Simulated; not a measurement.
# C: the cell at several levels of theory

How does the equilibrium cell of diamond C depend on the functional? It is relaxed with PBE and r2SCAN.

Program: an electronic-structure code. PAW datasets, plane waves, zero pressure. Computed at 0 K without zero-point motion; spin polarisation is off.

### Step 1. The system as given

This is the cell as the run starts from it, not yet at rest; its lengths are not the crystal's.

It is cubic, Fd-3m (No. 227); a = 3.510 Å in the conventional setting, 5.41 Å³ an atom. Near C stand 4 C at 1.52 Å.

Coordinates:

```
CELL_PARAMETERS angstrom
0.00000 1.75514 1.75514
1.75514 0.00000 1.75514
1.75514 1.75514 0.00000
ATOMIC_POSITIONS crystal
C 0.00000 0.00000 0.00000
C 0.25000 0.25000 0.25000
```

### Step 2. Relaxing with PBE

File input.yaml:

```yaml
crystal:
  lattice:
    - [0.0, 1.7551448183, 1.7551448183]
    - [1.7551448183, 0.0, 1.7551448183]
    - [1.7551448183, 1.7551448183, 0.0]
  atoms:
    - { symbol: C, position: [0.0, 0.0, 0.0] }
    - { symbol: C, position: [0.25, 0.25, 0.25] }
kpoints:
  mp_grid: { grid: [12, 12, 12] }
hamiltonian:
  xc: pbe
scf:
  occupations: { method: fermi_dirac, width: 0.02 }
relax:
  f_tol: 0.005
  cell: {}
```

The runs that follow: Relaxation with r2SCAN.

**Question.** What will these runs give? Wanted: for each run, a; volume; space group; SCF geometries.

The runs gave:

| level | a (Å) | volume (Å³/atom) | space group | SCF geometries |
| --- | --- | --- | --- | --- |
| PBE | 3.572 | 5.695 | Fd-3m | 7 |
| r2SCAN | 3.560 | 5.641 | Fd-3m | 4 |

What this shows: The first relaxation changed the volume by +5.3 % from the start. The volume runs from r2SCAN (least) to PBE (most), a spread of 1.0 %, or 0.3 % in length if all axes shared it alike. A measured a is 3.567 Å (powder; quoted in “Characterization of the Materials Synthesized by High Pressure-High Temperature Treatment of a Polymer Derived t-BC2N Ceramic”, 2011, pmc:5448883); the misses are PBE +0.1 %, r2SCAN -0.2 %. The calculation is for a static lattice, without the thermal expansion and zero-point motion that a measured cell holds.

**Sources of the measured values.**

“Characterization of the Materials Synthesized by High Pressure-High Temperature Treatment of a Polymer Derived t-BC2N Ceramic”, 2011, pmc:5448883 quotes, for a powder of C: lattice constant a 3.567 Å.

Wall time of the runs with 2 atoms in the input: r2SCAN relaxation, 3.2 s; PBE relaxation, 3.7 s. They ran on 2 threads (processor not recorded). This isn't a like-for-like benchmark. The program was a development build.
